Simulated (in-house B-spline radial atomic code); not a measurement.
# Ir⁹⁺: starting-point dependence of G0W0 and RPA

Aim: see how far the highest quasi-particle level and the RPA correlation energy of Ir⁹⁺ depend on the orbitals that they are built on.

Method: RPA, second order, AC-SOSEX and G0W0 (contour deformation) on a scalar-relativistic mean field, all electrons; no spin-orbit coupling, Breit or QED terms, no two-electron picture change. Code: an in-house B-spline radial atomic code, version 1.

## Step 1: Starting point

- element: iridium (Z = 77)
- charge: +9
- electrons: 68
- configuration: [Xe] 4f14
- Hamiltonian: scalar-relativistic (spin-free one-electron X2C), finite nucleus
- starts: Hartree-Fock, PBE, LDA (VWN5), CAM-B3LYP, B3LYP

The outer shells:

Ir9+
```
[Xe] core
4f [↑↓][↑↓][↑↓][↑↓][↑↓][↑↓][↑↓]
```

## Step 2: Hartree-Fock start

Settings, as recorded:

```ini
Z = 77
electrons = 68.0
configuration = [Xe] 4f14
hamiltonian = x2c
method = hf
lmax = 9
rms_radius = 5.4032
spin_polarised = False
box_radius = 7.11
intervals = 65
```

Run with:

```console
> python run_gw.py task.json out
```

One command runs all members of the session, one after another, from task.json.

From the run's result record (rounded, not every field):

```text
{
  "status": "converged",
  "energies [hartree]": {
    "mean_field": -17804.47949,
    "exx_total": -17804.47949,
    "exchange": -343.0823223,
    "rpa": -5.9528795,
    "rpa_summed": -5.792971,
    "direct_second_order": -6.6418066,
    "second_order_exchange": 1.6730386,
    "sosex": 1.5905032
  },
  "rpa_by_multipole [hartree]": [-1.28544, -1.96201, -0.966783, -0.675716, -0.384095, -0.246736, -0.14299, -0.0763679, -0.0349946, -0.0128494, -0.00408035, -0.000797373, -0.000113699],
  "polarisability [bohr^3: independent particles, RPA]": [1.46785, 0.948705],
  "gap [hartree]": 2.845256,
  "levels [hartree]": [
    {"name": "5p", "occ": 1, "e": -7.262387, "sx": -1.705986, "vxc": -1.705986, "sc": -0.03823078, "z": 0.9806439, "qp": -7.303144, "tail": -0.002526272},
    {"name": "4f", "occ": 1, "e": -8.232494, "sx": -3.830756, "vxc": -3.830756, "sc": 0.1246315, "z": 0.9708709, "qp": -8.114682, "tail": -0.006819571},
    {"name": "5s", "occ": 1, "e": -9.20419, "sx": -2.158122, "vxc": -2.158122, "sc": 0.1648487, "z": 0.9084077, "qp": -9.041894, "tail": -0.002552471},
    {"name": "5d", "occ": 0, "e": -4.417131, "sx": -0.614117, "vxc": -0.614117, "sc": -0.06532272, "z": 0.9856995, "qp": -4.484564, "tail": -0.002110592}
  ]
}
```

It took 2.4 s on 1 thread, shared host.

In the record, exx_total is the Hartree-Fock functional on the start's orbitals, rpa_summed the RPA energy up to lmax and rpa the same with the tail beyond it, gap the smallest same-spin excitation energy of the start. For a level, e is the start's value, sx and sc the exchange and correlation self-energies, vxc the start's own term, z the quasi-particle weight, and qp = e + sx − vxc + sc + tail. Deeper levels of weight under 0.85 meet poles of the self-energy and are not shown.

Highest level 5p: -197.62 eV in the start, -198.73 eV after G0W0, weight 0.98.

The largest part of the RPA energy comes from multipole 1 (34 % of the sum).

## Step 3: PBE start

The settings differ from step 2 so:

```diff
@@ -4,3 +4,3 @@
 hamiltonian = x2c
-method = hf
+method = pbe,pbe
 lmax = 9
```

Main fields:

```text
{
  "status": "converged",
  "energies [hartree]": {
    "mean_field": -17809.60764,
    "exx_total": -17804.41874,
    "exchange": -342.8521028,
    "rpa": -6.32362,
    "rpa_summed": -6.1610723,
    "direct_second_order": -7.2037626,
    "second_order_exchange": 1.7923556,
    "sosex": 1.6854453
  },
  "rpa_by_multipole [hartree]": [-1.3947, -2.09522, -1.02075, -0.713626, -0.40084, -0.256361, -0.147402, -0.0783089, -0.0357273, -0.0130767, -0.00414007, -0.000804586, -0.00011404],
  "polarisability [bohr^3: independent particles, RPA]": [1.9548, 1.13096],
  "gap [hartree]": 2.114141,
  "levels [hartree]": [
    {"name": "5p", "occ": 1, "e": -6.89446, "sx": -1.727792, "vxc": -1.348945, "sc": -0.03246652, "z": 0.9714747, "qp": -7.308385, "tail": -0.002611326},
    {"name": "4f", "occ": 1, "e": -7.461405, "sx": -3.805152, "vxc": -2.992749, "sc": 0.1729456, "z": 0.9537181, "qp": -8.107652, "tail": -0.006789711},
    {"name": "5d", "occ": 0, "e": -4.78032, "sx": -0.66426, "vxc": -1.029099, "sc": -0.07869432, "z": 0.9787368, "qp": -4.496488, "tail": -0.002312894}
  ]
}
```

Wall time 2.5 s (1 thread, shared host).

The 5p level moves from -187.61 to -198.87 eV (weight 0.97).

## Step 4: LDA (VWN5) start

The settings differ from step 3 so:

```diff
@@ -4,3 +4,3 @@
 hamiltonian = x2c
-method = pbe,pbe
+method = lda,vwn
 lmax = 9
```

Main fields:

```text
{
  "status": "converged",
  "energies [hartree]": {
    "mean_field": -17798.40541,
    "exx_total": -17804.39952,
    "exchange": -342.7162186,
    "rpa": -6.3286774,
    "rpa_summed": -6.1661977,
    "direct_second_order": -7.2124002,
    "second_order_exchange": 1.7933982,
    "sosex": 1.6861626
  },
  "rpa_by_multipole [hartree]": [-1.39906, -2.09579, -1.02106, -0.713638, -0.400853, -0.256321, -0.147363, -0.0782764, -0.0357144, -0.0130717, -0.00413797, -0.000803914, -0.000113912],
  "polarisability [bohr^3: independent particles, RPA]": [1.95314, 1.12933],
  "gap [hartree]": 2.114686,
  "levels [hartree]": [
    {"name": "5p", "occ": 1, "e": -6.910133, "sx": -1.72992, "vxc": -1.3652, "sc": -0.03293114, "z": 0.9715791, "qp": -7.310398, "tail": -0.002613719},
    {"name": "4f", "occ": 1, "e": -7.477448, "sx": -3.805186, "vxc": -3.003302, "sc": 0.1723757, "z": 0.9539561, "qp": -8.113745, "tail": -0.006788148},
    {"name": "5d", "occ": 0, "e": -4.795447, "sx": -0.667438, "vxc": -1.047402, "sc": -0.07923503, "z": 0.9786594, "qp": -4.497039, "tail": -0.002321232}
  ]
}
```

It took 2.4 s on 1 thread, shared host.

G0W0 moves 5p down by 10.9 eV, to -198.93 eV.

## Step 5: CAM-B3LYP start

The settings differ from step 4 so:

```diff
@@ -4,3 +4,3 @@
 hamiltonian = x2c
-method = lda,vwn
+method = camb3lyp
 lmax = 9
```

Main fields:

```text
{
  "status": "converged",
  "energies [hartree]": {
    "mean_field": -17810.59737,
    "exx_total": -17804.43725,
    "exchange": -342.9013471,
    "rpa": -6.2167329,
    "rpa_summed": -6.054899,
    "direct_second_order": -7.0332073,
    "second_order_exchange": 1.7551285,
    "sosex": 1.6568719
  },
  "rpa_by_multipole [hartree]": [-1.36638, -2.05338, -1.00545, -0.702135, -0.396246, -0.253718, -0.14622, -0.0777828, -0.0355294, -0.0130161, -0.00412348, -0.00080241, -0.000113846],
  "polarisability [bohr^3: independent particles, RPA]": [1.73953, 1.05589],
  "gap [hartree]": 2.402452,
  "levels [hartree]": [
    {"name": "5p", "occ": 1, "e": -7.053406, "sx": -1.722664, "vxc": -1.503392, "sc": -0.03520694, "z": 0.9754455, "qp": -7.310477, "tail": -0.002591504},
    {"name": "4f", "occ": 1, "e": -7.69746, "sx": -3.810428, "vxc": -3.23945, "sc": 0.1552882, "z": 0.9605752, "qp": -8.119963, "tail": -0.006812805},
    {"name": "5d", "occ": 0, "e": -4.650955, "sx": -0.6492371, "vxc": -0.8807798, "sc": -0.07391679, "z": 0.9816674, "qp": -4.49558, "tail": -0.002250911}
  ]
}
```

It took 2.6 s on 1 thread, shared host.

G0W0 moves 5p down by 7.00 eV, to -198.93 eV.

## Step 6: B3LYP start

The settings differ from step 5 so:

```diff
@@ -4,3 +4,3 @@
 hamiltonian = x2c
-method = camb3lyp
+method = b3lyp
 lmax = 9
```

Main fields:

```text
{
  "status": "converged",
  "energies [hartree]": {
    "mean_field": -17809.88154,
    "exx_total": -17804.43792,
    "exchange": -342.8942116,
    "rpa": -6.2443101,
    "rpa_summed": -6.0823334,
    "direct_second_order": -7.0795321,
    "second_order_exchange": 1.7657042,
    "sosex": 1.6646995
  },
  "rpa_by_multipole [hartree]": [-1.3723, -2.06596, -1.00923, -0.705296, -0.397268, -0.254288, -0.146456, -0.0778907, -0.0355689, -0.0130278, -0.0041269, -0.000802946, -0.000113941],
  "polarisability [bohr^3: independent particles, RPA]": [1.83792, 1.09294],
  "gap [hartree]": 2.257694,
  "levels [hartree]": [
    {"name": "5p", "occ": 1, "e": -6.980984, "sx": -1.722738, "vxc": -1.431563, "sc": -0.03424619, "z": 0.9738063, "qp": -7.308997, "tail": -0.002592958},
    {"name": "4f", "occ": 1, "e": -7.625281, "sx": -3.810408, "vxc": -3.168126, "sc": 0.1611586, "z": 0.9582719, "qp": -8.113207, "tail": -0.006802299},
    {"name": "5d", "occ": 0, "e": -4.72329, "sx": -0.6511427, "vxc": -0.9558857, "sc": -0.07574703, "z": 0.9804497, "qp": -4.496556, "tail": -0.002261502}
  ]
}
```

Wall time 2.4 s (1 thread, shared host).

Highest level 5p: -189.96 eV in the start, -198.89 eV after G0W0, weight 0.97.

## Step 7: All runs in one table

```tsv
start	level	mean field (eV)	G0W0 (eV)	weight	RPA (hartree)	RPA+SOSEX (hartree)	α, direct RPA (bohr³)	time	miss (eV)
Hartree-Fock	5p	-197.62	-198.73	0.981	-5.95288	-4.36238	0.9487	2.4 s	+3.93
PBE	5p	-187.61	-198.87	0.971	-6.32362	-4.63817	1.131	2.5 s	+4.07
LDA (VWN5)	5p	-188.03	-198.93	0.972	-6.32868	-4.64251	1.129	2.4 s	+4.13
CAM-B3LYP	5p	-191.93	-198.93	0.975	-6.21673	-4.55986	1.056	2.6 s	+4.13
B3LYP	5p	-189.96	-198.89	0.974	-6.24431	-4.57961	1.093	2.4 s	+4.09
```

The miss is the G0W0 removal energy (the level with its sign changed) less the semi-empirical ionisation energy, 194.80 ± 0.6 eV. Times are single runs on a shared host.

## Step 8: What came out

```
                                       quantity                                                                value
highest level, mean field (range over the runs)                                                -197.62 to -187.61 eV
      highest level, G0W0 (range over the runs)                                                -198.93 to -198.73 eV
                         RPA correlation energy                                             -6.329 to -5.953 hartree
                                      RPA+SOSEX                                           -4.6425 to -4.3624 hartree
    semi-empirical ionisation energy (5p shell)  194.80 ± 0.6 eV (NIST Atomic Spectra Database, ionization energies)
            G0W0 removal energy less that value                                                    +3.93 to +4.13 eV
```

What this shows: G0W0 turns a spread of 10.0 eV among the starts into one of 0.20 eV, 2.0 % of it. On the semilocal starts the correction is downwards, 11 eV, since their self-interaction lifts occupied levels. RPA gives the most correlation on LDA (VWN5) and the least on Hartree-Fock (5.9 % apart); over the runs it loosely follows the gap of the start, as smaller excitation energies give more correlation. All runs miss the semi-empirical ionisation energy, 194.80 ± 0.6 eV, by about +4.09 eV (+2.1 %), far more than they differ among themselves. Without spin-orbit coupling the level is the average over j, while the tabulated threshold takes the electron from j = 3/2, which is bound less; that pushes the computed values up by a part of the shell's splitting. Read as a removal energy, the bare PBE level is off by -7.19 eV (-3.7 %) and the nearest bare level, Hartree-Fock's, by +2.82 eV. Spin-orbit coupling, which splits the 5p shell strongly in so heavy an element, is left out.
